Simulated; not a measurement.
# MoS₂: a line through a two-coordinate scan, part 2 of 2

One line of a two-coordinate grid on MoS₂ (R-3m, No. 166; 9 atoms in the cell): slide along a1 + a2 (5.429 Å) is varied, at opening across the cut = 0.35 Å.

DFT PBE+D3(BJ), scalar-relativistic, plane waves, PAW.

## 9. Point (0.500, 0.35 Å)

The COD entry's cell or inner coordinates are ideal or old and differ from later refinements, so a difference from it is no clean test against experiment.

input.yaml

```yaml
crystal:
  lattice:
    - [-3.1342106946, 0.0, 0.0]
    - [-1.5671053473, -2.7143060823, 0.0]
    - [-2.3506580209, -1.3571530412, 18.2135570258]
  atoms:
    - { symbol: Mo, position: [0.5849265314, 0.5849265314, 0.1634802705] }
    - { symbol: Mo, position: [0.5913320164, -0.4086679836, 0.8173359672] }
    - { symbol: Mo, position: [0.0881292739, 0.0881292739, 0.4904081189] }
    - { symbol: S, position: [0.2140061495, 0.2140061495, 0.9053210343] }
    - { symbol: S, position: [-0.289196593, 0.710803407, 0.578393186] }
    - { symbol: S, position: [0.2076006645, 0.2076006645, 0.2514653376] }
    - { symbol: S, position: [0.4654551408, 0.4654551408, 0.4024230518] }
    - { symbol: S, position: [0.9622523983, -0.0377476017, 0.0754952035] }
    - { symbol: S, position: [-0.0313421167, -0.0313421167, 0.7293509001] }
basis:
  ecutwfc: 420
kpoints:
  mp_grid: { grid: [14, 14, 3] }
hamiltonian:
  xc: pbe
  dispersion: d3bj
scf:
  occupations: { method: gaussian, width: 0.15 }
output:
  forces: true
  stress: true
  eigenvalues: true
```

On the command line:

```
dft run input.yaml --threads 4 --pin off --max-ram 8192MiB --backend cpu --events-out ev --progress --plain --runs-dir out
```

What it wrote:

```text
[... 34 lines left out ...]
SCF 1 converged in 9 iterations: F = -20289.720922 eV  dr2 = 6.20e-9
SCF converged after 9 iterations
Free energy (F): -20289.720922 eV
Harris-Foulkes:  -20289.720922 eV  (|F-HF|=6.15e-10)
Internal energy: -20289.690617 eV  (E = F + TS)
E sigma→0 (E₀):  -20289.705770 eV
Entropy (-TS):   -0.030304 eV (-3.367 meV/atom)
Fermi energy:    11.684509 eV
--- Per-component energies (eV) ---
  E_band       = -419.800202
  E_kinetic    = 1969.707382
  E_local      = -5596.038056  (includes V_loc(G=0)·N_el)
  E_nonlocal   = 598.902175
  E_hartree    = 2141.683680
  E_xc         = -1135.614610
  E_vxc        = -1215.280367  (∫ρ·V_xc dr)
  E_paw        = -13204.893341  (= ΣΔE_a)
  E_vpaw       = -460.454797  (= ΣTr[D̂ρ^β])
  E_aug_tail   = 0.000128  (compensation charges beyond the density's cutoff)
  E_ewald      = -5059.467506
  E_disp       = -3.970469  (pairwise vdW)
  E_smearing   = -0.030304  (= −TS)
  E_closure    = -0.000000  (closes the sum)
  Σ components = -20289.720922   (vs F -20289.720922, Δ=0.00e0)
--- Forces (eV/Å), atoms counted from 1 ---
  atom   1  Mo     0.03307070     0.01909338    -0.07137469
  atom   2  Mo    -0.03307070    -0.01909338     0.07137469
  atom   3  Mo     0.00000000     0.00000000     0.00000000
  atom   4  S     -0.04579955    -0.02644238    -0.07113191
  atom   5  S     -0.00085764    -0.00049516     0.00209251
  atom   6  S     -0.00367663    -0.00212270     0.02807855
  atom   7  S      0.00085764     0.00049516    -0.00209251
  atom   8  S      0.04579955     0.02644238     0.07113191
  atom   9  S      0.00367663     0.00212270    -0.02807855
  max |Σ_I F_I| component: 8.67e-18 eV/Å
--- Stress (GPa, compression-positive) ---
        0.226865       0.113061       0.326152
        0.113061       0.096313       0.188304
        0.326152       0.188304       0.019082
  P = ⅓ Tr σ = 0.1141 GPa (1.141 kbar)
--- Band table (eV; the first three rows and the last of 162) ---
  k-point 0: bands = ["-50.0373", "-50.0373", "-49.9984", "-24.1336", "-24.1336", "-24.0948", "-23.9707", "-23.9707", "-23.9699", "-23.9699", "-23.9323", "-23.9320", "-3.5271", "-3.3051", "-3.2073", "-2.3550", "-2.2512", "-1.8722", "4.5244", "5.2761", "5.4513", "7.9666", "7.9688", "7.9699", "7.9724", "7.9841", "8.0080", "8.0090", "8.1314", "10.0880", "10.0958", "10.8564", "10.8573", "10.8596", "10.8602", "10.8955", "10.8957", "11.2938", "11.4302", "11.5538", "11.5743", "11.6240", "11.6555", "11.7045", "11.7186", "14.8720", "14.8929", "14.9188"]
  k-point 1: bands = ["-50.0373", "-50.0373", "-49.9984", "-24.1336", "-24.1336", "-24.0948", "-23.9707", "-23.9707", "-23.9699", "-23.9699", "-23.9323", "-23.9320", "-3.5018", "-3.3908", "-3.1245", "-2.4746", "-2.1068", "-1.9197", "4.6223", "4.9460", "5.7524", "7.5415", "7.9665", "7.9694", "7.9730", "7.9765", "8.0083", "8.0084", "8.7326", "9.4489", "10.6341", "10.8559", "10.8577", "10.8591", "10.8610", "10.8953", "10.8956", "11.0820", "11.5065", "11.5663", "11.5698", "11.6230", "11.6397", "11.7127", "11.7211", "14.8684", "14.8795", "14.9371"]
  k-point 2: bands = ["-50.0351", "-50.0351", "-49.9961", "-24.1294", "-24.1293", "-24.0905", "-23.9923", "-23.9923", "-23.9751", "-23.9751", "-23.9538", "-23.9372", "-3.4426", "-3.2255", "-3.1227", "-2.3218", "-2.2113", "-1.8491", "4.6344", "5.3521", "5.5556", "7.3827", "7.4876", "7.7436", "8.0153", "8.0215", "8.0578", "8.5125", "8.5924", "10.0065", "10.2158", "10.3483", "10.3606", "10.5016", "10.5338", "10.5512", "10.5981", "11.1225", "11.1564", "11.7641", "11.8629", "11.9205", "11.9544", "12.0014", "12.0253", "14.5988", "14.7042", "14.7754"]
  k-point 161: bands = ["-49.9918", "-49.9918", "-49.9528", "-24.3955", "-24.3955", "-24.3581", "-24.0695", "-24.0695", "-24.0465", "-24.0465", "-24.0308", "-24.0076", "-1.7201", "-1.6800", "-1.5825", "-0.9663", "-0.8501", "-0.7923", "4.4746", "4.6015", "4.6833", "6.0308", "6.0682", "6.1891", "6.5446", "6.8291", "7.1418", "7.6680", "7.7216", "7.7772", "8.7421", "8.8562", "8.9368", "9.2973", "9.4781", "9.6309", "10.0569", "10.1680", "10.3624", "13.0198", "13.0200", "13.0564", "13.4922", "13.6682", "13.7745", "14.8213", "15.1428", "15.3559"]
```

Run time: 23 s. Hardware: 4 threads of Intel Xeon at 2.70GHz, shared host; peak memory 1.1 GiB.

Energy on the map's scale: 10.1 meV/Å².

## 10. Grid point (0.625, 0.35 Å)

input.yaml

```yaml
crystal:
  lattice:
    - [-3.1342106946, 0.0, 0.0]
    - [-1.5671053473, -2.7143060823, 0.0]
    - [-2.9383225262, -1.6964413014, 18.2135570258]
  atoms:
    - { symbol: Mo, position: [0.5644914976, 0.5644914976, 0.1634802705] }
    - { symbol: Mo, position: [0.4891650205, -0.5108349795, 0.8173359672] }
    - { symbol: Mo, position: [0.026828259, 0.026828259, 0.4904081189] }
    - { symbol: S, position: [0.1008410202, 0.1008410202, 0.9053210343] }
    - { symbol: S, position: [-0.3614957412, 0.6385042588, 0.578393186] }
    - { symbol: S, position: [0.1761674973, 0.1761674973, 0.2514653376] }
    - { symbol: S, position: [0.4151522593, 0.4151522593, 0.4024230518] }
    - { symbol: S, position: [0.9528154978, -0.0471845022, 0.0754952035] }
    - { symbol: S, position: [-0.1225109792, -0.1225109792, 0.7293509001] }
basis:
  ecutwfc: 420
kpoints:
  mp_grid: { grid: [14, 14, 3] }
hamiltonian:
  xc: pbe
  dispersion: d3bj
scf:
  occupations: { method: gaussian, width: 0.15 }
output:
  forces: true
  stress: true
  eigenvalues: true
```

On the command line:

```
dft run input.yaml --threads 4 --pin off --max-ram 8192MiB --backend cpu --events-out ev --progress --plain --runs-dir out
```

What it wrote (excerpt; [...] marks lines left out):

```text
Warning: RAYON_NUM_THREADS=4 ignored (pool sized by the plan → 4); use --threads N
[...]
[... 4 set-up lines as earlier in the session ...]
[...]
Crystal: 9 atoms, lattice volume = 154.947 Å³
Basis set: ecut = 420 eV, 3009 PW (Γ), exchange–correlation on 48×48×250 points (8 copies of the dense FFT grid, shifted against one another)
Bands: 48, of which v1, the nominal top of the filled ones, is band 39 counted from 1 (38 counted from 0)
[... 2 set-up lines as earlier in the session ...]
k-points: 162 of 588
[...]
SCF iter   1: F=—  HF=-20289.676376 eV  |F-HF|=—  |Δ(HF+E_count)|=         —  Δρ=5.13e-3  dr2=9.95e-2  ethr=1.77e-3  ⟨swp⟩=6.3  Hψ=29903  notcnv=0
[...]
SCF converged after 7 iterations
Free energy (F): -20289.667647 eV
[...]
E sigma→0 (E₀):  -20289.652085 eV
Entropy (-TS):   -0.031123 eV (-3.458 meV/atom)
Fermi energy:    11.692939 eV
[...]
--- Forces (eV/Å), atoms counted from 1 ---
  atom   1  Mo     0.01825632     0.01054029    -0.06510413
  atom   2  Mo    -0.01825632    -0.01054029     0.06510413
  atom   3  Mo     0.00000000     0.00000000     0.00000000
  atom   4  S     -0.02139369    -0.01235165    -0.22769075
  atom   5  S     -0.00035124    -0.00020279     0.00158554
  atom   6  S     -0.00211653    -0.00122198     0.03311224
  atom   7  S      0.00035124     0.00020279    -0.00158554
  atom   8  S      0.02139369     0.01235165     0.22769075
[...]
--- Stress (GPa, compression-positive) ---
        0.195925       0.041624       0.166363
        0.041624       0.147862       0.096050
        0.166363       0.096050       0.605757
  P = ⅓ Tr σ = 0.3165 GPa (3.165 kbar)
--- Band table (eV; the first three rows and the last of 162) ---
[...]
```

It took 17 s on 4 threads of Intel Xeon at 2.70GHz, shared host; peak memory 1.1 GiB.

Energy on the map's scale: 16.3 meV/Å².

## 11. Grid point (0.750, 0.35 Å)

input.yaml

```yaml
crystal:
  lattice:
    - [-3.1342106946, 0.0, 0.0]
    - [-1.5671053473, -2.7143060823, 0.0]
    - [-3.5259870314, -2.0357295617, 18.2135570258]
  atoms:
    - { symbol: Mo, position: [0.5440564638, 0.5440564638, 0.1634802705] }
    - { symbol: Mo, position: [0.3869980246, -0.6130019754, 0.8173359672] }
    - { symbol: Mo, position: [-0.0344727558, -0.0344727558, 0.4904081189] }
    - { symbol: S, position: [-0.012324109, -0.012324109, 0.9053210343] }
    - { symbol: S, position: [-0.4337948895, 0.5662051105, 0.578393186] }
    - { symbol: S, position: [0.1447343301, 0.1447343301, 0.2514653376] }
    - { symbol: S, position: [0.3648493778, 0.3648493778, 0.4024230518] }
    - { symbol: S, position: [0.9433785974, -0.0566214026, 0.0754952035] }
    - { symbol: S, position: [-0.2136798417, -0.2136798417, 0.7293509001] }
basis:
  ecutwfc: 420
kpoints:
  mp_grid: { grid: [14, 14, 3] }
hamiltonian:
  xc: pbe
  dispersion: d3bj
scf:
  occupations: { method: gaussian, width: 0.15 }
output:
  forces: true
  stress: true
  eigenvalues: true
  write_density: true
  write_potential: true
  elf: true
  volumetric_format: npy
```

On the command line:

```
dft run input.yaml --threads 4 --pin off --max-ram 8192MiB --backend cpu --events-out ev --progress --plain --runs-dir out
```

What it wrote:

```text
[... 32 lines left out ...]
SCF 1 converged in 7 iterations: F = -20289.682423 eV  dr2 = 6.85e-9
SCF converged after 7 iterations
Free energy (F): -20289.682423 eV
Harris-Foulkes:  -20289.682423 eV  (|F-HF|=3.34e-9)
Internal energy: -20289.651555 eV  (E = F + TS)
E sigma→0 (E₀):  -20289.666989 eV
Entropy (-TS):   -0.030868 eV (-3.430 meV/atom)
Fermi energy:    11.690175 eV
--- Per-component energies (eV) ---
  E_band       = -419.514938
  E_kinetic    = 1969.859905
  E_local      = -5597.269880  (includes V_loc(G=0)·N_el)
  E_nonlocal   = 598.946376
  E_hartree    = 2142.387607
  E_xc         = -1135.682260
  E_vxc        = -1215.368581  (∫ρ·V_xc dr)
  E_paw        = -13204.894814  (= ΣΔE_a)
  E_vpaw       = -460.454689  (= ΣTr[D̂ρ^β])
  E_aug_tail   = 0.000128  (compensation charges beyond the density's cutoff)
  E_ewald      = -5059.029025
  E_disp       = -3.969593  (pairwise vdW)
  E_smearing   = -0.030868  (= −TS)
  E_closure    = 0.000000  (closes the sum)
  Σ components = -20289.682423   (vs F -20289.682423, Δ=0.00e0)
--- Forces (eV/Å), atoms counted from 1 ---
  atom   1  Mo    -0.03671494    -0.02119738    -0.06340924
  atom   2  Mo     0.03671494     0.02119738     0.06340924
  atom   3  Mo     0.00000000     0.00000000     0.00000000
  atom   4  S      0.03855165     0.02225780    -0.18236953
  atom   5  S      0.00053486     0.00030880     0.00171387
  atom   6  S      0.00421731     0.00243487     0.03109906
  atom   7  S     -0.00053486    -0.00030880    -0.00171387
  atom   8  S     -0.03855165    -0.02225780     0.18236953
  atom   9  S     -0.00421731    -0.00243487    -0.03109906
  max |Σ_I F_I| component: 1.04e-17 eV/Å
--- Stress (GPa, compression-positive) ---
        0.126377      -0.054831      -0.319409
       -0.054831       0.189690      -0.184411
       -0.319409      -0.184411       0.454469
  P = ⅓ Tr σ = 0.2568 GPa (2.568 kbar)
--- Band table (eV; the first three rows and the last of 162) ---
  k-point 0: bands = ["-50.0339", "-50.0339", "-49.9935", "-24.1331", "-24.1331", "-24.0898", "-23.9656", "-23.9656", "-23.9650", "-23.9649", "-23.9274", "-23.9272", "-3.5251", "-3.2989", "-3.2079", "-2.3487", "-2.2545", "-1.8660", "4.5183", "5.2875", "5.4414", "7.9725", "7.9732", "7.9770", "7.9789", "7.9917", "8.0138", "8.0141", "8.1046", "10.0853", "10.1154", "10.8614", "10.8616", "10.8635", "10.8635", "10.9005", "10.9006", "11.3237", "11.4330", "11.5466", "11.5571", "11.6638", "11.6727", "11.7022", "11.7075", "14.8769", "14.9026", "14.9054"]
  k-point 1: bands = ["-50.0339", "-50.0339", "-49.9935", "-24.1331", "-24.1331", "-24.0898", "-23.9656", "-23.9656", "-23.9650", "-23.9649", "-23.9274", "-23.9272", "-3.4983", "-3.3903", "-3.1195", "-2.4760", "-2.1022", "-1.9152", "4.6203", "4.9392", "5.7604", "7.5267", "7.9700", "7.9711", "7.9823", "7.9831", "8.0131", "8.0133", "8.7326", "9.4484", "10.6525", "10.8610", "10.8621", "10.8631", "10.8642", "10.9002", "10.9004", "11.0952", "11.5194", "11.5679", "11.5768", "11.6222", "11.6274", "11.7276", "11.7318", "14.8416", "14.8620", "14.9659"]
  k-point 2: bands = ["-50.0317", "-50.0317", "-49.9912", "-24.1289", "-24.1289", "-24.0855", "-23.9868", "-23.9868", "-23.9704", "-23.9704", "-23.9491", "-23.9322", "-3.4403", "-3.2221", "-3.1206", "-2.3205", "-2.2092", "-1.8435", "4.6295", "5.3480", "5.5603", "7.3703", "7.5027", "7.7495", "8.0216", "8.0248", "8.0638", "8.5087", "8.5857", "9.9990", "10.2495", "10.3481", "10.3789", "10.4941", "10.5406", "10.5488", "10.6048", "11.1343", "11.1633", "11.7677", "11.8596", "11.9285", "11.9622", "12.0045", "12.0368", "14.5911", "14.6855", "14.8097"]
  k-point 161: bands = ["-49.9884", "-49.9884", "-49.9479", "-24.3910", "-24.3910", "-24.3529", "-24.0638", "-24.0638", "-24.0461", "-24.0461", "-24.0262", "-24.0026", "-1.7317", "-1.6782", "-1.5691", "-0.9842", "-0.8376", "-0.7744", "4.4833", "4.5990", "4.6856", "6.0281", "6.0720", "6.2917", "6.5371", "6.7288", "7.1536", "7.6715", "7.7253", "7.7814", "8.4164", "8.8814", "9.0240", "9.3471", "9.5532", "9.8275", "10.0601", "10.1697", "10.3670", "13.0256", "13.0258", "13.0615", "13.4727", "13.6565", "13.7707", "14.8203", "15.1460", "15.3592"]
```

Run time: 23 s. Hardware: 4 threads of Intel Xeon at 2.70GHz, shared host; peak memory 1.1 GiB.

The maps below are laid out on this run's own conventional cell (a, b, c = 5.429, 3.134, 18.264 Å).

Density in a lattice plane of the grid's cell (edges 5.43 and 18.26 Å, at 0.000 of the third edge), which holds Mo and S.

Ten even steps from '0' (0.02 e/Å³) to '9' (6.54 e/Å³):
```
00000001
10000010
03500000
07810000
00011100
00001100
00000000
01100000
11100000
00079100
00022010
00000101
00000000
00010000
00101000
00010240
00000791
11000001
11000001
00000000
```
Columns run along the first of these edges and rows up along the second, over one cell in 8 and 20 even steps from the bottom left corner. Atoms in the plane (fractional): Mo at (0.71, 0.16), Mo at (0.20, 0.82), Mo at (0.46, 0.49), S at (0.89, 0.91), S at (0.14, 0.58), S at (0.40, 0.25), S at (0.77, 0.40), S at (0.02, 0.08), S at (0.52, 0.73).

ELF in the same plane.

Values, 12 rows by 6 columns:
```
0.80 0.23 0.15 0.06 0.42 0.47
0.18 0.65 0.63 0.19 0.28 0.44
0.20 0.17 0.68 0.28 0.79 0.07
0.04 0.11 0.21 0.83 0.32 0.01
0.81 0.07 0.76 0.13 0.14 0.05
0.32 0.33 0.62 0.58 0.19 0.23
0.41 0.09 0.21 0.24 0.77 0.42
0.03 0.02 0.16 0.14 0.48 0.53
0.07 0.43 0.27 0.76 0.27 0.20
0.24 0.28 0.30 0.16 0.51 0.67
0.04 0.79 0.05 0.18 0.16 0.76
0.30 0.14 0.01 0.01 0.01 0.07
```
Columns run along the first of these edges and rows up along the second, over one cell in 6 and 12 even steps from the bottom left corner. Atoms in the plane (fractional): Mo at (0.71, 0.16), Mo at (0.20, 0.82), Mo at (0.46, 0.49), S at (0.89, 0.91), S at (0.14, 0.58), S at (0.40, 0.25), S at (0.77, 0.40), S at (0.02, 0.08), S at (0.52, 0.73).

Both are smooth fields of the valence electrons: close to the nuclei they are not physical.

Maxima of ELF outside the ion cores: 0.94 in the shell around S, 0.8 Å from S; 0.86 beside S, off the lines to its neighbours, 0.8 Å from S; 0.85 on the S–Mo line, 0.8 Å from S.

On the map this point reads 14.6 meV/Å².

## 12. Results

What follows sums up all 2 parts.

```
slide along a1 + a2 (5.429 Å)  step  energy (meV/Å²)  slope (meV/Å² per unit fraction)  pressure (GPa)  largest force on an atom (eV/Å)
                        0.000     3              3.2                                 0           −0.14                            0.111
                        0.125     4              5.0                                17           −0.07                            0.064
                        0.250     7              5.8                                −4           −0.03                            0.078
                        0.375     8              5.6                                12           −0.03                            0.083
                        0.500     9             10.1                                56            0.11                            0.089
                        0.625    10             16.3                                28            0.32                            0.229
                        0.750    11             14.6                               −52            0.26                            0.188
                        0.875     –              6.7                               −56           −0.02                            0.068
```

Energies count from the perfect crystal. Rows without a step come from runs not printed here or follow by symmetry. Slopes come from the forces (and the stress, where the cell changes), not from differences of energies.

```tsv
run	outcome
step 5, run with xc pbe96 (against step 4)	refused
```

**Reading.** Along the line the energy is lowest at 0.000, 3.2 meV/Å² from the zero. The line crosses 2 dips; the next, at 0.375, lies 2.4 meV/Å² higher. The highest point computed, at 0.625, lies 13.1 meV/Å² above the lowest. This is one cut through a surface in two coordinates; the map's lowest point lies off it.
